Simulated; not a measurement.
# TiO2: Ga on a Ti site

What does Ga on a Ti site do to the electrons of TiO2 (C2/m host)? The defect is relaxed in a supercell and its densities are compared with the perfect crystal's.

Method: DFT PBE, scalar-relativistic, plane waves, PAW.

**1. Starting point**

It takes space group C2/m (No. 12, monoclinic). The conventional cell has a = 12.307 Å, b = 3.767 Å, c = 6.616 Å, α = 90.00°, β = 106.95°, γ = 90.00°. Ti (site symmetry m) has 5 O at 1.78 to 2.03 Å in its first shell of neighbours. Ti (site symmetry m) has 6 O at 1.86 to 2.16 Å in its first shell of neighbours. O (site symmetry m) is surrounded by 3 Ti at 1.86 to 2.16 Å. O (site symmetry m) is surrounded by 3 Ti at 1.94 to 2.03 Å. Around O (site symmetry m) lie 2 Ti at 1.78 to 1.87 Å. O (site symmetry m) has 3 Ti at 1.96 to 2.16 Å in its first shell of neighbours.

Structure file:

```cif
data_structure
_symmetry_space_group_name_H-M 'C2/m'
_symmetry_Int_Tables_number 12
_cell_length_a 12.3072
_cell_length_b 3.7669
_cell_length_c 6.6162
_cell_angle_alpha 90.000
_cell_angle_beta 106.945
_cell_angle_gamma 90.000
_cell_volume 293.41
loop_
_atom_site_label
_atom_site_type_symbol
_atom_site_symmetry_multiplicity
_atom_site_Wyckoff_symbol
_atom_site_fract_x
_atom_site_fract_y
_atom_site_fract_z
_atom_site_occupancy
Ti1 Ti 4 i 0.80471 0.00000 0.71624 1
Ti2 Ti 4 i 0.59993 0.50000 0.71040 1
O1 O 4 i 0.55835 0.50000 0.36998 1
O2 O 4 i 0.63807 0.00000 0.70660 1
O3 O 4 i 0.63281 0.50000 0.00471 1
O4 O 4 i 0.73651 0.00000 0.34750 1
```

The runs take a perfect supercell of 48 atoms; the defect goes to fractional position (0.179, 0.837, 0.447).

**2. The perfect supercell**

File input.yaml:

```yaml
crystal:
  lattice:
    - [0.0, -7.533873, 0.0]
    - [-4.225251, -1.883468, -6.328967]
    - [8.081903, -1.883468, -6.328967]
  atoms:
    - { symbol: Ti, position: [0.17906, 0.837166, 0.446595] }
    - { symbol: Ti, position: [0.67906, 0.837166, 0.446595] }
    - { symbol: Ti, position: [0.42906, 0.337166, 0.946595] }
    - { symbol: Ti, position: [0.92906, 0.337166, 0.946595] }
    - { symbol: Ti, position: [0.1776, 0.544871, 0.74473] }
    - { symbol: Ti, position: [0.4276, 0.044871, 0.24473] }
    - { symbol: Ti, position: [0.6776, 0.544871, 0.74473] }
    - { symbol: Ti, position: [0.9276, 0.044871, 0.24473] }
    - { symbol: Ti, position: [0.07094, 0.662834, 0.053405] }
    - { symbol: Ti, position: [0.570941, 0.662832, 0.053405] }
    - { symbol: Ti, position: [0.32094, 0.162834, 0.553405] }
    - { symbol: Ti, position: [0.82094, 0.162834, 0.553405] }
    - { symbol: Ti, position: [0.0724, 0.955129, 0.75527] }
    - { symbol: Ti, position: [0.3224, 0.455129, 0.25527] }
    - { symbol: Ti, position: [0.5724, 0.955129, 0.75527] }
    - { symbol: Ti, position: [0.8224, 0.455129, 0.25527] }
    - { symbol: O, position: [0.092495, 0.756657, 0.873363] }
    - { symbol: O, position: [0.342495, 0.256657, 0.373363] }
    - { symbol: O, position: [0.592495, 0.756657, 0.873363] }
    - { symbol: O, position: [0.842495, 0.256657, 0.373363] }
    - { symbol: O, position: [0.176651, 0.008628, 0.284768] }
    - { symbol: O, position: [0.676651, 0.008629, 0.284768] }
    - { symbol: O, position: [0.426651, 0.508629, 0.784768] }
    - { symbol: O, position: [0.926651, 0.508629, 0.784767] }
    - { symbol: O, position: [0.001177, 0.864835, 0.130457] }
    - { symbol: O, position: [0.501177, 0.864834, 0.130457] }
    - { symbol: O, position: [0.251177, 0.364834, 0.630457] }
    - { symbol: O, position: [0.751177, 0.364834, 0.630457] }
    - { symbol: O, position: [0.157505, 0.743343, 0.626637] }
    - { symbol: O, position: [0.407505, 0.243342, 0.126637] }
    - { symbol: O, position: [0.657505, 0.743342, 0.626637] }
    - { symbol: O, position: [0.907505, 0.243342, 0.126637] }
    - { symbol: O, position: [0.086875, 0.089738, 0.562762] }
    - { symbol: O, position: [0.336875, 0.589738, 0.062762] }
    - { symbol: O, position: [0.586875, 0.089738, 0.562762] }
    - { symbol: O, position: [0.836875, 0.589739, 0.062761] }
    - { symbol: O, position: [0.248823, 0.635165, 0.369543] }
    - { symbol: O, position: [0.748823, 0.635166, 0.369543] }
    - { symbol: O, position: [0.498823, 0.135165, 0.869543] }
    - { symbol: O, position: [0.998823, 0.135165, 0.869543] }
    - { symbol: O, position: [0.163125, 0.410261, 0.937239] }
    - { symbol: O, position: [0.413125, 0.910261, 0.437239] }
    - { symbol: O, position: [0.663125, 0.410261, 0.937239] }
    - { symbol: O, position: [0.913125, 0.910261, 0.437239] }
    - { symbol: O, position: [0.073349, 0.491372, 0.215232] }
    - { symbol: O, position: [0.573349, 0.491371, 0.215232] }
    - { symbol: O, position: [0.323349, 0.991371, 0.715232] }
    - { symbol: O, position: [0.823349, 0.991371, 0.715233] }
basis:
  ecutwfc: 420
  fft_grid_basis: typed
kpoints:
  mp_grid: { grid: [2, 2, 1] }
hamiltonian:
  xc: pbe
  pseudopotentials: { kind: paw }
scf:
  occupations: { method: gaussian, width: 0.05 }
output:
  forces: true
  stress: false
  eigenvalues: true
  bader: false
  write_density: true
  volumetric_format: npy
```

Launch:

```sh
$ dft run input.yaml --threads 4 --pin off --max-ram 10240MiB --backend cpu --events-out ev --progress --plain --runs-dir out
```

The log of the run, shortened:

```text
Warning: the atoms were moved onto the symmetric positions of the space group found under crystal.symmetry.tolerance 1.0e-5 (fractional; no operation is sought that the atoms, as they stand in a round, miss by more than twice it, and no atom is moved by as much as it), and the run uses [...]
Warning: RAYON_NUM_THREADS=4 ignored (pool sized by the plan → 4); use --threads N
[...]
Pseudopotentials: kind: paw
Pseudopotential: Ti, paw, valence charge 12, recommended cutoff 420 eV (normal), Ti.paw
Pseudopotential: O, paw, valence charge 6, recommended cutoff 420 eV (normal), O.paw
Functional definition: PBE
[...]
Crystal: 48 atoms, lattice volume = 586.825 Å³
Basis set: ecut = 420 eV, 11453 PW (Γ), exchange–correlation on 108×108×144 points (8 copies of the dense FFT grid, shifted against one another)
[...]
k-points: 4
[...]
SCF iter   1: F=—  HF=-58220.289552 eV  |F-HF|=—  |Δ(HF+E_count)|=         —  Δρ=4.85e-3  dr2=1.22e-1  ethr=1.77e-3  ⟨swp⟩=5.0  Hψ=3608  notcnv=0  defer=16
[...]
SCF iter  11: F=-58220.280924 eV  HF=-58220.280924 eV  |F-HF|=8.21e-9  |Δ(HF+E_count)|=   6.62e-8  Δρ=2.67e-6  dr2=4.89e-8  ethr=2.60e-11  ⟨swp⟩=9.2  Hψ=3381  notcnv=0
[...]
SCF converged after 11 iterations
Free energy (F): -58220.280924 eV
[...]
E sigma→0 (E₀):  -58220.280924 eV
Fermi energy:    7.523029 eV
[...]
--- Forces (eV/Å), atoms counted from 1 ---
  atom   1  Ti     0.04837198    -0.00816124     0.18209428
  atom   2  Ti     0.04837198    -0.00816124     0.18209428
  atom   3  Ti     0.04837198    -0.00816124     0.18209428
  atom   4  Ti     0.04837198    -0.00816124     0.18209428
  atom   5  Ti    -0.01313677     0.01270152     0.06587436
  atom   6  Ti    -0.01313677     0.01270152     0.06587436
  atom   7  Ti    -0.01313677     0.01270152     0.06587436
  atom   8  Ti    -0.01313677     0.01270152     0.06587436
[...]
--- Band table (eV) ---
[...]
```

Wall time 4.5 s (4 threads of AMD EPYC 9R45 (Zen 5), shared host); peak memory 2.7 GiB.

**3. Relaxing the defect cell**

Atoms within 3.2 Å of the site are nudged at random by about 0.03 Å, and the nearest get small starting moments, so that symmetry and spin can break.

input.yaml, as its differences from that of step 2:

```diff
@@ -6,3 +6,3 @@
   atoms:
-    - { symbol: Ti, position: [0.17906, 0.837166, 0.446595] }
+    - { symbol: Ga, position: [0.1786526112, 0.8316625917, 0.4450975174], spin: 0.5 }
     - { symbol: Ti, position: [0.67906, 0.837166, 0.446595] }
@@ -11,5 +11,5 @@
     - { symbol: Ti, position: [0.1776, 0.544871, 0.74473] }
-    - { symbol: Ti, position: [0.4276, 0.044871, 0.24473] }
+    - { symbol: Ti, position: [0.4249008801, 0.0491068595, 0.2494924753] }
     - { symbol: Ti, position: [0.6776, 0.544871, 0.74473] }
-    - { symbol: Ti, position: [0.9276, 0.044871, 0.24473] }
+    - { symbol: Ti, position: [0.9303176653, 0.0453068644, 0.2443857303] }
     - { symbol: Ti, position: [0.07094, 0.662834, 0.053405] }
@@ -26,3 +26,3 @@
     - { symbol: O, position: [0.842495, 0.256657, 0.373363] }
-    - { symbol: O, position: [0.176651, 0.008628, 0.284768] }
+    - { symbol: O, position: [0.1819484548, 0.0060953137, 0.2843736786], spin: 0.5 }
     - { symbol: O, position: [0.676651, 0.008629, 0.284768] }
@@ -34,3 +34,3 @@
     - { symbol: O, position: [0.751177, 0.364834, 0.630457] }
-    - { symbol: O, position: [0.157505, 0.743343, 0.626637] }
+    - { symbol: O, position: [0.1610948074, 0.7474097046, 0.623267371], spin: 0.5 }
     - { symbol: O, position: [0.407505, 0.243342, 0.126637] }
@@ -38,3 +38,3 @@
     - { symbol: O, position: [0.907505, 0.243342, 0.126637] }
-    - { symbol: O, position: [0.086875, 0.089738, 0.562762] }
+    - { symbol: O, position: [0.085036378, 0.0857111397, 0.5636086889] }
     - { symbol: O, position: [0.336875, 0.589738, 0.062762] }
@@ -42,3 +42,3 @@
     - { symbol: O, position: [0.836875, 0.589739, 0.062761] }
-    - { symbol: O, position: [0.248823, 0.635165, 0.369543] }
+    - { symbol: O, position: [0.2467098975, 0.6381937456, 0.372146197], spin: 0.5 }
     - { symbol: O, position: [0.748823, 0.635166, 0.369543] }
@@ -47,5 +47,5 @@
     - { symbol: O, position: [0.163125, 0.410261, 0.937239] }
-    - { symbol: O, position: [0.413125, 0.910261, 0.437239] }
+    - { symbol: O, position: [0.4120310856, 0.9100799448, 0.4396307211], spin: 0.5 }
     - { symbol: O, position: [0.663125, 0.410261, 0.937239] }
-    - { symbol: O, position: [0.913125, 0.910261, 0.437239] }
+    - { symbol: O, position: [0.9149524828, 0.9107458028, 0.4377179617], spin: 0.5 }
     - { symbol: O, position: [0.073349, 0.491372, 0.215232] }
@@ -54,2 +54,4 @@
     - { symbol: O, position: [0.823349, 0.991371, 0.715233] }
+magnetization:
+  spin_polarized: true
 basis:
@@ -67,5 +69,10 @@
   stress: false
-  eigenvalues: true
+  eigenvalues: false
   bader: false
-  write_density: true
+  write_density: false
   volumetric_format: npy
+  populations: true
+relax:
+  adjacent_minimum: "off"
+  max_steps: 30
+  f_tol: 0.05
```

Launch:

```sh
$ dft run input.yaml --threads 4 --pin off --max-ram 10240MiB --backend cpu --events-out ev --progress --plain --runs-dir out
```

The log of the run:

```text
settings of this run that can trade accuracy for cost: output.eigenvalues: false. Do not mix this run's numbers with those of runs without the same settings; the input reference describes each key
Warning: RAYON_NUM_THREADS=4 ignored (pool sized by the plan → 4); use --threads N
Engine: dft, x86_64-unknown-linux-gnu
[... 1 set-up line as earlier in the session ...]
Pseudopotential: Ga, paw, valence charge 13, recommended cutoff 420 eV (normal), Ga.paw
[... 3 set-up lines as earlier in the session ...]
  parameter kappa = 0.804
  parameter beta = 0.06672455060314922
  exchange = pbe_x(kappa = kappa, mu = beta*pi^2/3)
  correlation = pbe_c(beta = beta)
Crystal: 48 atoms, lattice volume = 586.825 Å³
Basis set: ecut = 420 eV, 11453 PW (Γ), exchange–correlation on 108×108×144 points (8 copies of the dense FFT grid, shifted against one another)
Bands: 242, of which v1, the nominal top of the filled ones, is band 193 counted from 1 (192 counted from 0)
Symmetry: 1 space group operations
Space group: P1 (ITA 1), of the structure as read, at distance tolerance 8.4e-5 Å
Magnetic group: BNS 1.1 (UNI 1), of the structure as read, at distance tolerance 8.4e-5 Å
k-points: 4
Non-local potential: Ga, projectors of the file, l = 0: 2, l = 1: 2, l = 2: 3, l = 3: 1
Non-local potential: Ti, projectors of the file, l = 0: 3, l = 1: 2, l = 2: 3, l = 3: 1
Non-local potential: O, projectors of the file, l = 0: 2, l = 1: 2, l = 2: 1
PAW form: soft (Blöchl's): semilocal exchange-correlation on the pseudo side does not see the compensation charge
PAW one-centre angular grid: Ga, 590 points (default); XC on 64 Gauss nodes
PAW one-centre angular grid: Ti, 590 points (default); XC on 64 Gauss nodes
PAW one-centre angular grid: O, 110 points (default); XC on 64 Gauss nodes
Initial density: superposition of atomic densities (chi_scale 0.1, normalization cell, long waves kept (reshape's long-wave potential 0.10 eV rms))
Starting moments: Σ|m| = 3 μB on 6 of 48 sites
Initial wavefunctions: pseudopotential atomic-orbital guess
Functional: x = pbe(κ = 0.804, μ = 0.2195149727645171), c = pbe(β = 0.06672455060314922)
SCF iter   1: F=—  HF=-59493.437720 eV  |F-HF|=—  |Δ(HF+E_count)|=         —  Δρ=3.39e-2 (↑3.39e-2 ↓3.32e-2)  dr2=3.39e1  dr2_m=3.62e-1  M=1.000 μB ∫|m|=1.906 μB  β_m=0.30  ethr=3.10e-3  ⟨swp⟩=5.0  Hψ=7239  notcnv=0  defer=6
Mixer restart at iter 1: flushing history
preconditioner: auto → Kerker (q_TF=auto, 2.543 Å⁻¹)  [metal: Δε(μ)=0.027 eV  Ē_g=9.887 eV  σ=0.050 eV  W_gap=0.29  n_scr=158 (ndim 8)  ℏωp=25.0 eV  f_vac=0.047  D(μ)=9.01/eV (n_scr^D=40)]
spin=Collinear: Kerker preconditioning applied to the charge; magnetization (m = ρ↑ − ρ↓) channel mixes plain (no charge-response kernel on spin).
SCF iter   2: F=—  HF=-59491.244007 eV  |F-HF|=—  |Δ(HF+E_count)|=    2.19e0  Δρ=2.36e-2 (↑2.20e-2 ↓2.36e-2)  dr2=1.60e1  dr2_m=2.88e-1  M=1.000 μB ∫|m|=1.682 μB  β_m=0.53  ethr=3.10e-3  ⟨swp⟩=2.0  Hψ=2310  notcnv=0  defer=314
SCF iter   3: F=—  HF=-59496.308952 eV  |F-HF|=—  |Δ(HF+E_count)|=    5.06e0  Δρ=1.21e-2 (↑9.90e-3 ↓1.21e-2)  dr2=4.19e0  dr2_m=9.53e-2  M=1.000 μB ∫|m|=1.396 μB  β_m=0.66  ethr=3.10e-3  ⟨swp⟩=2.1  Hψ=2852  notcnv=0  defer=315
SCF iter   4: F=—  HF=-59496.997025 eV  |F-HF|=—  |Δ(HF+E_count)|=   6.88e-1  Δρ=8.54e-3 (↑7.59e-3 ↓8.54e-3)  dr2=2.07e0  dr2_m=4.07e-2  M=0.805 μB ∫|m|=1.121 μB  β_m=0.65  ethr=1.09e-3  ⟨swp⟩=2.0  Hψ=3285  notcnv=0  defer=316
SCF iter   5: F=—  HF=-59496.962532 eV  |F-HF|=—  |Δ(HF+E_count)|=   3.45e-2  Δρ=4.77e-3 (↑4.10e-3 ↓4.77e-3)  dr2=8.78e-1  dr2_m=1.56e-2  M=0.944 μB ∫|m|=1.196 μB  β_m=0.75  ethr=5.37e-4  ⟨swp⟩=2.0  Hψ=2862  notcnv=0  defer=316
SCF iter   6: F=—  HF=-59497.003810 eV  |F-HF|=—  |Δ(HF+E_count)|=   4.13e-2  Δρ=4.97e-3 (↑3.19e-3 ↓4.97e-3)  dr2=6.16e-1  dr2_m=1.67e-2  M=0.773 μB ∫|m|=1.035 μB  β_m=0.70  ethr=2.28e-4  ⟨swp⟩=2.0  Hψ=2976  notcnv=0  defer=316
[... 119 lines left out ...]
    - { symbol: O, position: [0.5926544653309509, 0.758142016585949, 0.8733578376212509] }
    - { symbol: O, position: [0.8410276398668664, 0.2569198406946702, 0.374898381325349] }
    - { symbol: O, position: [0.17636865456605372, 0.010592998802150422, 0.2829091226982471] }
    - { symbol: O, position: [0.6772204455861326, 0.006532613874444287, 0.28535671575454424] }
    - { symbol: O, position: [0.42667349224051765, 0.5080593405461673, 0.7857370675062234] }
    - { symbol: O, position: [0.9267210995540442, 0.5073847328345049, 0.7859716492798509] }
    - { symbol: O, position: [0.0009255804875892282, 0.8653301092772157, 0.12939357334953042] }
    - { symbol: O, position: [0.5025543980813686, 0.8642055126829358, 0.12975525377977004] }
    - { symbol: O, position: [0.2517304934503882, 0.36541515297675947, 0.6299936156190911] }
    - { symbol: O, position: [0.7511122286530989, 0.36441709579394005, 0.6318402685116604] }
    - { symbol: O, position: [0.1562715592465842, 0.742852162513614, 0.6288701452716821] }
    - { symbol: O, position: [0.4079060892650615, 0.24215265856426044, 0.12666362842798418] }
    - { symbol: O, position: [0.6580777388364214, 0.7419443048945624, 0.6274113312475882] }
    - { symbol: O, position: [0.9059107782885787, 0.2453244673416849, 0.12872802052777796] }
    - { symbol: O, position: [0.08687050991169684, 0.09091376838460008, 0.5632105070836066] }
    - { symbol: O, position: [0.3370567092559872, 0.5900785057740856, 0.06263475151202516] }
    - { symbol: O, position: [0.5871175061040632, 0.08957422474715881, 0.563246531858139] }
    - { symbol: O, position: [0.836392684626007, 0.5911298789696321, 0.06470729946592454] }
    - { symbol: O, position: [0.2518878948323321, 0.6319495069841877, 0.3599928163873734] }
    - { symbol: O, position: [0.7499126199938784, 0.632718795148287, 0.36915443292649663] }
    - { symbol: O, position: [0.49863866619472413, 0.13586391219550298, 0.8679990374028185] }
    - { symbol: O, position: [0.9994558721315459, 0.13501195983997616, 0.8691838020165455] }
    - { symbol: O, position: [0.16291263610494938, 0.4089823352226656, 0.9392592818260561] }
    - { symbol: O, position: [0.41632355481575883, 0.905799548859386, 0.43503058335632744] }
    - { symbol: O, position: [0.6634248527146624, 0.40948135252011536, 0.9380384365340133] }
    - { symbol: O, position: [0.912808570123131, 0.9076296026657982, 0.43501998170617884] }
    - { symbol: O, position: [0.07278305533663448, 0.4934706606983085, 0.21932675621566441] }
    - { symbol: O, position: [0.5716593606739575, 0.493655017100352, 0.21903097597264448] }
    - { symbol: O, position: [0.32340347068455755, 0.9923531714063059, 0.7151619994586753] }
    - { symbol: O, position: [0.8230901157125279, 0.9928096648605536, 0.7154064083831786] }
--- Löwdin populations: 48 sites ---
  site symbol       q [e]    m [muB]
     0     Ga     12.0655    -0.0107
     1     Ti     10.6380    -0.0112
     2     Ti     10.6555    -0.0004
     3     Ti     10.6555    -0.0006
     4     Ti     10.6354    -0.0008
     5     Ti     10.6165    -0.0042
     6     Ti     10.6391    -0.0006
     7     Ti     10.6159    -0.0047
     8     Ti     10.6551    -0.0059
     9     Ti     10.6575    -0.0064
    10     Ti     10.6412    -0.0004
    11     Ti     10.6415    -0.0004
    12     Ti     10.6212    -0.0005
    13     Ti     10.6569    -0.0766
    14     Ti     10.6382    -0.0007
    15     Ti     10.6428    -0.0246
    16      O      6.6340     0.0008
    17      O      6.6425     0.0076
    18      O      6.6379     0.0011
    19      O      6.6358     0.0044
    20      O      6.6329     0.0042
    21      O      6.6540     0.0054
    22      O      6.6563     0.0017
    23      O      6.6556     0.0034
    24      O      6.5318     0.0108
    25      O      6.5316     0.0103
    26      O      6.5389     0.0030
    27      O      6.5375     0.0024
    28      O      6.6202     0.0000
    29      O      6.6532     0.0054
    30      O      6.6428     0.0010
    31      O      6.6522     0.0253
    32      O      6.6745     0.0006
    33      O      6.7123     0.0011
    34      O      6.7018     0.0050
    35      O      6.7112     0.0107
    36      O      6.4425     0.5145
    37      O      6.5306     0.0625
    38      O      6.5413     0.0032
    39      O      6.5435     0.0018
    40      O      6.7114     0.0053
    41      O      6.6889     0.0412
    42      O      6.7126     0.0049
    43      O      6.6892     0.0399
    44      O      6.6140     0.1878
    45      O      6.6134     0.1847
    46      O      6.6503     0.0017
    47      O      6.6499     0.0018
  spilling = 0.003323 (of n_electrons = 385.000000)
settings of this run that can trade accuracy for cost: output.eigenvalues: false. Do not mix this run's numbers with those of runs without the same settings; the input reference describes each key
```

Run time: 1.9 min. Hardware: 4 threads of AMD EPYC 9R45 (Zen 5), shared host; peak memory 3.1 GiB.

```csv
step,energy from step 1 (eV),largest force component (eV/Å)
1,0.000,5.313
2,-0.425,2.797
3,-0.294,1.832
4,-0.607,0.612
5,-0.584,0.503
6,-0.638,0.153
7,-0.641,0.076
8,-0.643,0.041
```

(Part 1 of 3 ends here.)
